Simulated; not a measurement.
# InSe: rattled cells

This session takes InSe and sets out to see what random moves of the atoms cost.

A COD entry behind a cell of this session may itself be a prediction, so a difference from it is no test against experiment.

Computed with an electronic-structure code (DFT r2SCAN, scalar-relativistic, plane waves, PAW, unless a step's input says otherwise).

## 1. The starting structure

It takes space group R3m (No. 160, trigonal). Conventional cell: a = 4.000 Å, b = 4.000 Å, c = 24.950 Å, α = 90.00°, β = 90.00°, γ = 120.00°. In (site symmetry 3m) has 3 Se at 2.64 Å and 1 In at 2.80 Å as nearest neighbours. Se (site symmetry 3m) is surrounded by 3 In at 2.64 Å.

As a file:

```xyz
4
Lattice="2.0000 1.1547 8.3167 -2.0000 1.1547 8.3167 0.0000 -2.3094 8.3167" Properties=species:S:1:pos:R:3 pbc="T T T"
In    0.0000    0.0000    0.0000
In    0.0000    0.0000    2.7994
Se    0.0000    0.0000   15.3567
Se    0.0000    0.0000   20.7085
```

No relaxation comes first: the listed cell is the starting point.

## 2. The reference cell

The reference gives a free energy of -22182.5814 eV, pressure 1.24 GPa, largest force 0.090 eV/Å and gap on the mesh 0.82 eV. It was computed beforehand with the settings of the runs below.

## 3. Setting up rattled cells

All atoms are moved at random with no net shift, in some cells together with a random strain.

## 4. rms move = 0.229 Å

The input, input.yaml:

```yaml
crystal:
  lattice:
    - [1.9999996503, 1.1547003365, 8.31667]
    - [-1.9999996503, 1.1547003365, 8.31667]
    - [0.0, -2.309400673, 8.31667]
  atoms:
    - { symbol: In, position: [-0.011798506, 0.0352403238, -0.0375587739] }
    - { symbol: In, position: [0.0710220294, 0.0833876488, 0.1935489486] }
    - { symbol: Se, position: [0.6780982256, 0.5661653161, 0.6129079458] }
    - { symbol: Se, position: [0.820378251, 0.8729067114, 0.7888018795] }
basis:
  ecutwfc: 500
kpoints:
  mp_grid: { grid: [12, 12, 12] }
hamiltonian:
  xc: r2scan
scf:
  occupations: { method: gaussian, width: 0.05 }
output:
  forces: true
  stress: true
  eigenvalues: true
```

On the command line:

```bash
$ dft run input.yaml --threads 2 --pin off --max-ram 5120MiB --backend cpu --events-out ev --progress --plain --runs-dir out
```

Log:

```text
Warning: RAYON_NUM_THREADS=2 ignored (pool sized by the plan → 2); use --threads N
basis.fft_grid_basis auto: the FFT boxes are laid along the combinations [[1, 0, -1], [0, 1, -1], [0, 0, 1]] of the cell's own vectors, 4.000, 4.000 and 8.631 Å long. The dense box has 30×30×64 points. Along the cell's own vectors, as sized, it would have 64×64×64, 4.55 times as many. basis.fft_grid_basis: typed keeps the cell's own vectors: state it where this run's energies or levels are differenced outside the engine with another run's, or held beside a run that keeps those vectors.
Engine: dft, x86_64-unknown-linux-gnu
Pseudopotentials: kind: paw
Pseudopotential: In, paw, valence charge 13, recommended cutoff 500 eV (meta_gga), In.paw
Pseudopotential: Se, paw, valence charge 16, recommended cutoff 500 eV (meta_gga), Se.paw
Functional definition: r2SCAN
  parameter k0 = 0.174
  parameter k1 = 0.065
  parameter a1 = 4.9479
  exchange = r2scan_x(k0 = k0, k1 = k1, a1 = a1)
  correlation = r2scan_c
Crystal: 4 atoms, lattice volume = 115.239 Å³
Basis set: ecut = 500 eV, 2947 PW (Γ), FFT grids on a1−a3, a2−a3, a3, exchange–correlation on 120×120×256 points (64 copies of the dense FFT grid, shifted against one another)
Bands: 35, of which v1, the nominal top of the filled ones, is band 29 counted from 1 (28 counted from 0)
Symmetry: 1 space group operations
Space group: P1 (ITA 1), of the structure as read, at distance tolerance 4.9e-5 Å
k-points: 868 of 1728 (time reversal used)
Non-local potential: In, projectors of the file, l = 0: 2, l = 1: 2, l = 2: 2, l = 3: 2
Non-local potential: Se, projectors of the file, l = 0: 2, l = 1: 2, l = 2: 3, l = 3: 1
PAW form: soft (Blöchl's): semilocal exchange-correlation on the pseudo side does not see the compensation charge
PAW frozen core: In, regenerated for the run's functional (the file was generated under x = pbe(κ = 0.804, μ = 0.2195149727645171), c = pbe(β = 0.06672455060314922))
PAW frozen core: Se, regenerated for the run's functional (the file was generated under x = pbe(κ = 0.804, μ = 0.2195149727645171), c = pbe(β = 0.06672455060314922))
PAW one-centre angular grid: In, 590 points (default); XC on 289 of its mesh's 2783 points in the sphere
PAW one-centre angular grid: Se, 590 points (default); XC on 160 Gauss nodes
Initial density: superposition of atomic densities (neutral atoms: chi_scale 0, normalization atom), corrected by the library's trained network
Initial wavefunctions: pseudopotential atomic-orbital guess
Functional: x = r2scan, c = r2scan; τ floored in thin density (d = 2e-4 eV/Å³)
SCF iter   1: F=—  HF=-22180.751402 eV  |F-HF|=—  |Δ(HF+E_count)|=         —  Δρ=5.69e-3  dr2=2.57e-2  dr2_τ=2.72e-2  ethr=1.77e-3  ⟨swp⟩=6.7  Hψ=134564  notcnv=0
preconditioner: auto → Resta (q_TF=auto, 2.433 Å⁻¹)  ε∞=3.0  [insulator: Δε(μ)=0.339 eV  Ē_g=15.079 eV  σ=0.050 eV  W_gap=1.00  n_scr=30 (ndim 8)  ℏωp=21.3 eV  f_vac=0.096  D(μ)=0.00/eV (n_scr^D=0)  ε∞_Penn≈3.0]
SCF iter   2: F=—  HF=-22180.773417 eV  |F-HF|=—  |Δ(HF+E_count)|=   2.20e-2  Δρ=2.53e-3  dr2=5.23e-3  dr2_τ=1.62e-4  ethr=4.44e-5  ⟨swp⟩=2.0  Hψ=57893  notcnv=0  defer=1131
SCF iter   3: F=—  HF=-22180.773795 eV  |F-HF|=—  |Δ(HF+E_count)|=   3.79e-4  Δρ=7.16e-4  dr2=5.64e-4  dr2_τ=1.60e-5  ethr=9.02e-6  ⟨swp⟩=3.0  Hψ=45741  notcnv=0  defer=263
automatic band count: iteration 3 solves 34 bands in place of 35: the levels show a gap, and the empty bands left out lie too high to hold charge; the band table lists the bands solved (type scf.n_extra_bands for more)
SCF iter   4: F=—  HF=-22180.773918 eV  |F-HF|=—  |Δ(HF+E_count)|=   1.23e-4  Δρ=1.63e-4  dr2=3.47e-5  dr2_τ=9.04e-7  ethr=9.73e-7  ⟨swp⟩=3.0  Hψ=45713  notcnv=0  defer=263
SCF iter   5: F=—  HF=-22180.773934 eV  |F-HF|=—  |Δ(HF+E_count)|=   1.56e-5  Δρ=4.08e-5  dr2=3.03e-6  dr2_τ=1.63e-7  ethr=5.98e-8  ⟨swp⟩=3.0  Hψ=45741  notcnv=0  defer=263
SCF iter   6: F=—  HF=-22180.773935 eV  |F-HF|=—  |Δ(HF+E_count)|=   1.12e-6  Δρ=1.47e-5  dr2=5.28e-7  dr2_τ=2.30e-8  ethr=5.23e-9  ⟨swp⟩=2.0  Hψ=54421  notcnv=0  defer=263
SCF iter   7: F=-22180.773935 eV  HF=-22180.773935 eV  |F-HF|=2.41e-8  |Δ(HF+E_count)|=   7.83e-8  Δρ=5.10e-6  dr2=3.71e-8  dr2_τ=1.64e-9  ethr=1.72e-10  ⟨swp⟩=7.4  Hψ=130909  notcnv=0
SCF 1 converged in 7 iterations: F = -22180.773935 eV  dr2 = 3.71e-8
SCF converged after 7 iterations
Free energy (F): -22180.773935 eV
Harris-Foulkes:  -22180.773935 eV  (|F-HF|=2.41e-8)
Internal energy: -22180.773935 eV  (E = F + TS)
E sigma→0 (E₀):  -22180.773935 eV
Fermi energy:    7.821151 eV
--- Per-component energies (eV) ---
  E_band       = -953.024379
  E_kinetic    = 729.498645
  E_local      = -8094.212241  (includes V_loc(G=0)·N_el)
  E_nonlocal   = -455.460592
  E_hartree    = 3739.902557
  E_xc         = -600.823266
  E_vxc        = -428.037937  (∫ρ·V_xc dr)
  E_paw        = -12218.107291  (= ΣΔE_a)
  E_vpaw       = -209.928323  (= ΣTr[D̂ρ^β])
  E_aug_tail   = -0.000395  (compensation charges beyond the density's cutoff)
  E_vtau       = 25.311661  (kinetic-family band-sum trace: ∫τ·v_τ [+ j·A + Jᵃ·Aᵃ] dr)
  E_ewald      = -5279.972903
  E_core_change = -1.598449  (= ΣΔE_core)
  E_smearing   = -0.000000  (= −TS)
  E_closure    = -0.000000  (closes the sum)
  Σ components = -22180.773935   (vs F -22180.773935, Δ=0.00e0)
--- Forces (eV/Å), atoms counted from 1 ---
  atom   1  In     3.52184992    -1.94328617     3.41779048
  atom   2  In     0.02839474     5.17110440    -3.87213244
  atom   3  Se    -3.63797887     1.87305478    -2.49486403
  atom   4  Se     0.08772596    -5.10088085     2.94918979
  max |Σ_I F_I| component: 1.62e-5 eV/Å
--- Stress (GPa, compression-positive) ---
        7.601684      -4.137800       5.424878
       -4.137800      15.983656      -9.977464
        5.424880      -9.977466       5.936220
  P = ⅓ Tr σ = 9.8405 GPa (98.405 kbar)
--- Band table (eV; the first three rows and the last of 868) ---
  k-point 0: bands = ["-41.2035", "-41.1832", "-41.1497", "-41.0980", "-41.0977", "-41.0922", "-41.0667", "-41.0449", "-40.9794", "-40.9761", "-8.7703", "-8.6815", "-8.0878", "-8.0498", "-8.0038", "-7.9041", "-7.8950", "-7.8376", "-7.8123", "-7.7959", "-6.7627", "-6.3953", "1.2104", "3.8983", "5.0834", "5.2722", "5.9371", "6.0719", "6.1712", "8.9506", "9.7238", "11.5572", "11.9826", "12.9155"]
  k-point 1: bands = ["-41.2035", "-41.1832", "-41.1497", "-41.0980", "-41.0977", "-41.0922", "-41.0667", "-41.0449", "-40.9794", "-40.9761", "-8.7837", "-8.6886", "-8.0829", "-8.0498", "-7.9965", "-7.9039", "-7.9012", "-7.8377", "-7.8059", "-7.7935", "-6.6997", "-6.3309", "1.2626", "3.6763", "4.8160", "5.0342", "5.6681", "6.0236", "6.3182", "9.2302", "10.0673", "11.4810", "11.9988", "12.7980"]
  k-point 2: bands = ["-41.2035", "-41.1832", "-41.1497", "-41.0980", "-41.0977", "-41.0922", "-41.0666", "-41.0449", "-40.9794", "-40.9761", "-8.8177", "-8.7099", "-8.0707", "-8.0468", "-7.9760", "-7.9137", "-7.9022", "-7.8417", "-7.8036", "-7.7738", "-6.5193", "-6.1488", "1.3789", "3.0613", "3.9604", "4.9091", "5.3690", "5.7288", "6.4900", "9.6334", "10.3461", "11.5949", "11.9899", "12.5758"]
  k-point 867: bands = ["-41.2035", "-41.1832", "-41.1497", "-41.0980", "-41.0977", "-41.0922", "-41.0667", "-41.0449", "-40.9794", "-40.9761", "-8.7767", "-8.6736", "-8.0876", "-8.0498", "-8.0037", "-7.9044", "-7.8952", "-7.8367", "-7.8123", "-7.7961", "-6.6994", "-6.4752", "1.6990", "2.8608", "5.0758", "5.2301", "5.9418", "6.1544", "7.6415", "8.0008", "9.5446", "11.5362", "11.9720", "13.1288"]
```

Run time: 4.4 min. Hardware: 2 threads of Oxide Virtual Turin-like (Zen 5), shared host; peak memory 3.1 GiB.

## 5. rms move = 0.083 Å

The input, input.yaml:

```yaml
crystal:
  lattice:
    - [2.1807389906, 1.1360804406, 8.1590066826]
    - [-1.8620449654, 0.9797719198, 8.1040690167]
    - [0.0239798628, -2.4640663201, 8.1798844567]
  atoms:
    - { symbol: In, position: [0.0070108413, -0.009265489, -0.0019582316] }
    - { symbol: In, position: [0.11067604, 0.1284537621, 0.0897199475] }
    - { symbol: Se, position: [0.6222424259, 0.6172410188, 0.6104280541] }
    - { symbol: Se, position: [0.8177706928, 0.8212707081, 0.85951023] }
basis:
  ecutwfc: 500
kpoints:
  mp_grid: { grid: [12, 12, 12] }
hamiltonian:
  xc: r2scan
scf:
  occupations: { method: gaussian, width: 0.05 }
output:
  forces: true
  stress: true
  eigenvalues: true
```

On the command line:

```bash
$ dft run input.yaml --threads 2 --pin off --max-ram 5120MiB --backend cpu --events-out ev --progress --plain --runs-dir out
```

Log:

```text
Warning: RAYON_NUM_THREADS=2 ignored (pool sized by the plan → 2); use --threads N
basis.fft_grid_basis auto: the FFT boxes are laid along the combinations [[1, -1, 0], [0, 1, -1], [0, 1, 0]] of the cell's own vectors, 4.046, 3.927 and 8.373 Å long. The dense box has 30×30×64 points. Along the cell's own vectors, as sized, it would have 64×64×64, 4.55 times as many. basis.fft_grid_basis: typed keeps the cell's own vectors: state it where this run's energies or levels are differenced outside the engine with another run's, or held beside a run that keeps those vectors.
[... 10 set-up lines as earlier in the session ...]
Crystal: 4 atoms, lattice volume = 115.793 Å³
Basis set: ecut = 500 eV, 2935 PW (Γ), FFT grids on a1−a2, a2−a3, a2, exchange–correlation on 120×120×256 points (64 copies of the dense FFT grid, shifted against one another)
Bands: 35, of which v1, the nominal top of the filled ones, is band 29 counted from 1 (28 counted from 0)
[... 2 set-up lines as earlier in the session ...]
k-points: 868 of 1728 (time reversal used)
[... 10 set-up lines as earlier in the session ...]
SCF iter   1: F=—  HF=-22182.306746 eV  |F-HF|=—  |Δ(HF+E_count)|=         —  Δρ=6.09e-3  dr2=3.73e-2  dr2_τ=1.55e-2  ethr=1.77e-3  ⟨swp⟩=6.8  Hψ=132364  notcnv=0
preconditioner: auto → Resta (q_TF=auto, 2.431 Å⁻¹)  ε∞=3.1  [insulator: Δε(μ)=0.566 eV  Ē_g=14.731 eV  σ=0.050 eV  W_gap=1.00  n_scr=30 (ndim 8)  ℏωp=21.3 eV  f_vac=0.078  D(μ)=0.00/eV (n_scr^D=0)  ε∞_Penn≈3.1]
SCF iter   2: F=—  HF=-22182.318235 eV  |F-HF|=—  |Δ(HF+E_count)|=   1.15e-2  Δρ=2.56e-3  dr2=5.38e-3  dr2_τ=2.58e-4  ethr=6.43e-5  ⟨swp⟩=2.3  Hψ=60683  notcnv=0  defer=982
SCF iter   3: F=—  HF=-22182.318540 eV  |F-HF|=—  |Δ(HF+E_count)|=   3.06e-4  Δρ=7.42e-4  dr2=6.22e-4  dr2_τ=2.05e-5  ethr=9.27e-6  ⟨swp⟩=2.1  Hψ=46276  notcnv=0  defer=114
automatic band count: iteration 3 solves 34 bands in place of 35: the levels show a gap, and the empty bands left out lie too high to hold charge; the band table lists the bands solved (type scf.n_extra_bands for more)
SCF iter   4: F=—  HF=-22182.318635 eV  |F-HF|=—  |Δ(HF+E_count)|=   9.42e-5  Δρ=2.02e-4  dr2=5.93e-5  dr2_τ=2.20e-6  ethr=1.07e-6  ⟨swp⟩=2.9  Hψ=53867  notcnv=0  defer=114
SCF iter   5: F=—  HF=-22182.318644 eV  |F-HF|=—  |Δ(HF+E_count)|=   9.73e-6  Δρ=5.71e-5  dr2=4.80e-6  dr2_τ=1.12e-7  ethr=1.02e-7  ⟨swp⟩=3.0  Hψ=50359  notcnv=0  defer=114
SCF iter   6: F=—  HF=-22182.318647 eV  |F-HF|=—  |Δ(HF+E_count)|=   2.11e-6  Δρ=1.54e-5  dr2=5.20e-7  dr2_τ=8.38e-9  ethr=8.28e-9  ⟨swp⟩=2.0  Hψ=43432  notcnv=0  defer=114
SCF iter   7: F=-22182.318647 eV  HF=-22182.318647 eV  |F-HF|=1.75e-8  |Δ(HF+E_count)|=   2.30e-7  Δρ=4.97e-6  dr2=3.77e-8  dr2_τ=2.48e-9  ethr=1.72e-10  ⟨swp⟩=7.0  Hψ=122969  notcnv=0
SCF 1 converged in 7 iterations: F = -22182.318647 eV  dr2 = 3.77e-8
SCF converged after 7 iterations
Free energy (F): -22182.318647 eV
Harris-Foulkes:  -22182.318647 eV  (|F-HF|=1.75e-8)
Internal energy: -22182.318647 eV  (E = F + TS)
E sigma→0 (E₀):  -22182.318647 eV
Fermi energy:    7.577492 eV
--- Per-component energies (eV) ---
  E_band       = -947.294752
  E_kinetic    = 722.965803
  E_local      = -7834.332414  (includes V_loc(G=0)·N_el)
  E_nonlocal   = -454.934381
  E_hartree    = 3615.290876
  E_xc         = -598.096965
  E_vxc        = -424.268546  (∫ρ·V_xc dr)
  E_paw        = -12219.309126  (= ΣΔE_a)
  E_vpaw       = -212.451054  (= ΣTr[D̂ρ^β])
  E_aug_tail   = -0.000401  (compensation charges beyond the density's cutoff)
  E_vtau       = 25.148189  (kinetic-family band-sum trace: ∫τ·v_τ [+ j·A + Jᵃ·Aᵃ] dr)
  E_ewald      = -5412.303591
  E_core_change = -1.598449  (= ΣΔE_core)
  E_smearing   = -0.000000  (= −TS)
  E_closure    = -0.000000  (closes the sum)
  Σ components = -22182.318647   (vs F -22182.318647, Δ=0.00e0)
--- Forces (eV/Å), atoms counted from 1 ---
  atom   1  In     0.10608319     0.22230395    -0.10349480
  atom   2  In     0.66645746    -0.59255237     0.91967037
  atom   3  Se    -0.11497554    -0.31067138    -0.21227295
  atom   4  Se    -0.65759506     0.68091615    -0.60387621
  max |Σ_I F_I| component: 2.99e-5 eV/Å
--- Stress (GPa, compression-positive) ---
        0.924228      -2.650487      -1.646685
       -2.650487       0.137201       2.057805
       -1.646685       2.057805       2.619609
  P = ⅓ Tr σ = 1.2270 GPa (12.270 kbar)
--- Band table (eV; the first three rows and the last of 868) ---
  k-point 0: bands = ["-41.2140", "-41.2110", "-41.1782", "-41.1625", "-41.1538", "-40.8301", "-40.8237", "-40.8103", "-40.7892", "-40.7872", "-8.3419", "-8.1393", "-8.1183", "-8.0372", "-8.0193", "-7.8767", "-7.8337", "-7.7028", "-7.6733", "-7.6456", "-6.8629", "-6.1009", "0.5716", "3.9608", "5.3307", "5.5510", "5.7481", "5.9187", "6.4021", "9.1536", "9.7207", "11.3691", "12.0137", "12.7579"]
  k-point 1: bands = ["-41.2140", "-41.2109", "-41.1782", "-41.1625", "-41.1538", "-40.8301", "-40.8237", "-40.8103", "-40.7892", "-40.7872", "-8.3427", "-8.1670", "-8.1174", "-8.0362", "-8.0204", "-7.8921", "-7.8286", "-7.7069", "-7.6781", "-7.6257", "-6.7900", "-6.0479", "0.6269", "3.7891", "5.0430", "5.5054", "5.6983", "5.8610", "6.2673", "9.3263", "9.9827", "11.1740", "11.9331", "12.5711"]
  k-point 2: bands = ["-41.2140", "-41.2109", "-41.1782", "-41.1625", "-41.1538", "-40.8301", "-40.8237", "-40.8102", "-40.7891", "-40.7872", "-8.3512", "-8.2247", "-8.1144", "-8.0396", "-8.0172", "-7.9276", "-7.8162", "-7.7150", "-7.6815", "-7.5922", "-6.5896", "-5.9018", "0.7733", "3.2922", "4.4596", "5.2774", "5.5140", "5.7002", "6.2000", "9.5096", "10.1612", "10.9137", "11.9706", "12.2365"]
  k-point 867: bands = ["-41.2140", "-41.2110", "-41.1782", "-41.1625", "-41.1538", "-40.8301", "-40.8237", "-40.8103", "-40.7892", "-40.7872", "-8.3424", "-8.1401", "-8.1180", "-8.0360", "-8.0195", "-7.8792", "-7.8333", "-7.7061", "-7.6729", "-7.6461", "-6.7864", "-6.1994", "0.9968", "2.8409", "5.3048", "5.6719", "5.9607", "6.4215", "7.2926", "7.8623", "9.6934", "11.2712", "11.9921", "12.8840"]
```

It took 3.8 min on 2 threads of Oxide Virtual Turin-like (Zen 5), shared host; peak memory 3.1 GiB.

## 6. Point rms move = 0.065 Å

The input, input.yaml:

```yaml
crystal:
  lattice:
    - [1.9999996503, 1.1547003365, 8.31667]
    - [-1.9999996503, 1.1547003365, 8.31667]
    - [0.0, -2.309400673, 8.31667]
  atoms:
    - { symbol: In, position: [-0.0031128985, 0.0104357724, -0.0123123216] }
    - { symbol: In, position: [0.1098329898, 0.0984891923, 0.1314192004] }
    - { symbol: Se, position: [0.6327828077, 0.6108210654, 0.6087333786] }
    - { symbol: Se, position: [0.818197101, 0.8379539699, 0.8298597426] }
basis:
  ecutwfc: 500
kpoints:
  mp_grid: { grid: [12, 12, 12] }
hamiltonian:
  xc: r2scan
scf:
  occupations: { method: gaussian, width: 0.05 }
output:
  forces: true
  stress: true
  eigenvalues: true
```

On the command line:

```bash
$ dft run input.yaml --threads 2 --pin off --max-ram 5120MiB --backend cpu --events-out ev --progress --plain --runs-dir out
```

Log:

```text
[... 37 lines left out ...]
SCF 1 converged in 7 iterations: F = -22182.491395 eV  dr2 = 4.72e-8
SCF converged after 7 iterations
Free energy (F): -22182.491395 eV
Harris-Foulkes:  -22182.491395 eV  (|F-HF|=1.36e-8)
Internal energy: -22182.491395 eV  (E = F + TS)
E sigma→0 (E₀):  -22182.491395 eV
Fermi energy:    7.747312 eV
--- Per-component energies (eV) ---
  E_band       = -946.207740
  E_kinetic    = 724.881379
  E_local      = -7911.980840  (includes V_loc(G=0)·N_el)
  E_nonlocal   = -454.968360
  E_hartree    = 3654.284263
  E_xc         = -598.724147
  E_vxc        = -425.133914  (∫ρ·V_xc dr)
  E_paw        = -12219.587992  (= ΣΔE_a)
  E_vpaw       = -212.720331  (= ΣTr[D̂ρ^β])
  E_aug_tail   = -0.000401  (compensation charges beyond the density's cutoff)
  E_vtau       = 25.151344  (kinetic-family band-sum trace: ∫τ·v_τ [+ j·A + Jᵃ·Aᵃ] dr)
  E_ewald      = -5374.796847
  E_core_change = -1.598449  (= ΣΔE_core)
  E_smearing   = -0.000000  (= −TS)
  E_closure    = -0.000000  (closes the sum)
  Σ components = -22182.491395   (vs F -22182.491395, Δ=0.00e0)
--- Forces (eV/Å), atoms counted from 1 ---
  atom   1  In     0.46198547    -0.09983030     1.01900438
  atom   2  In    -0.31885145     0.37723766    -0.83917633
  atom   3  Se    -0.48521856     0.05747392    -0.59054686
  atom   4  Se     0.34208285    -0.33488426     0.41070796
  max |Σ_I F_I| component: 1.09e-5 eV/Å
--- Stress (GPa, compression-positive) ---
        2.936860      -0.215379       1.324135
       -0.215379       3.731801      -0.504120
        1.324136      -0.504120       1.386026
  P = ⅓ Tr σ = 2.6849 GPa (26.849 kbar)
--- Band table (eV; the first three rows and the last of 868) ---
  k-point 0: bands = ["-41.0848", "-41.0828", "-41.0476", "-41.0374", "-41.0262", "-41.0205", "-41.0190", "-40.9879", "-40.9756", "-40.9662", "-8.0683", "-7.9435", "-7.9119", "-7.8551", "-7.8402", "-7.7913", "-7.7832", "-7.6747", "-7.6289", "-7.6246", "-6.9203", "-6.4589", "0.9189", "3.9234", "5.6192", "5.7103", "5.8422", "5.8495", "5.9604", "9.2353", "9.7736", "11.9290", "12.0480", "12.9195"]
  k-point 1: bands = ["-41.0848", "-41.0828", "-41.0476", "-41.0374", "-41.0262", "-41.0205", "-41.0190", "-40.9879", "-40.9756", "-40.9662", "-8.0839", "-7.9587", "-7.9261", "-7.8880", "-7.8308", "-7.7904", "-7.7873", "-7.6699", "-7.6257", "-7.6077", "-6.8306", "-6.3868", "0.9744", "3.7604", "5.1712", "5.4902", "5.6457", "5.8530", "6.1302", "9.4474", "10.1486", "11.6357", "12.0313", "12.7897"]
  k-point 2: bands = ["-41.0847", "-41.0828", "-41.0476", "-41.0374", "-41.0261", "-41.0205", "-41.0189", "-40.9879", "-40.9756", "-40.9662", "-8.1391", "-8.0109", "-7.9658", "-7.8990", "-7.8158", "-7.7967", "-7.7800", "-7.6720", "-7.6266", "-7.5663", "-6.5946", "-6.1900", "1.1137", "3.2685", "4.2909", "5.2378", "5.3984", "5.6259", "6.2996", "9.7328", "10.3910", "11.4489", "12.0740", "12.3894"]
  k-point 867: bands = ["-41.0848", "-41.0828", "-41.0476", "-41.0374", "-41.0262", "-41.0205", "-41.0190", "-40.9879", "-40.9756", "-40.9662", "-8.0650", "-7.9473", "-7.9120", "-7.8556", "-7.8394", "-7.7912", "-7.7831", "-7.6892", "-7.6282", "-7.6243", "-6.7545", "-6.6291", "1.3509", "2.8633", "5.5782", "5.6688", "5.9020", "5.9965", "7.4214", "8.0732", "9.7303", "11.8550", "11.9502", "13.1761"]
```

Wall time 3.8 min (2 threads of Oxide Virtual Turin-like (Zen 5), shared host); peak memory 3 GiB.

(Continued in part 2 of 2.)
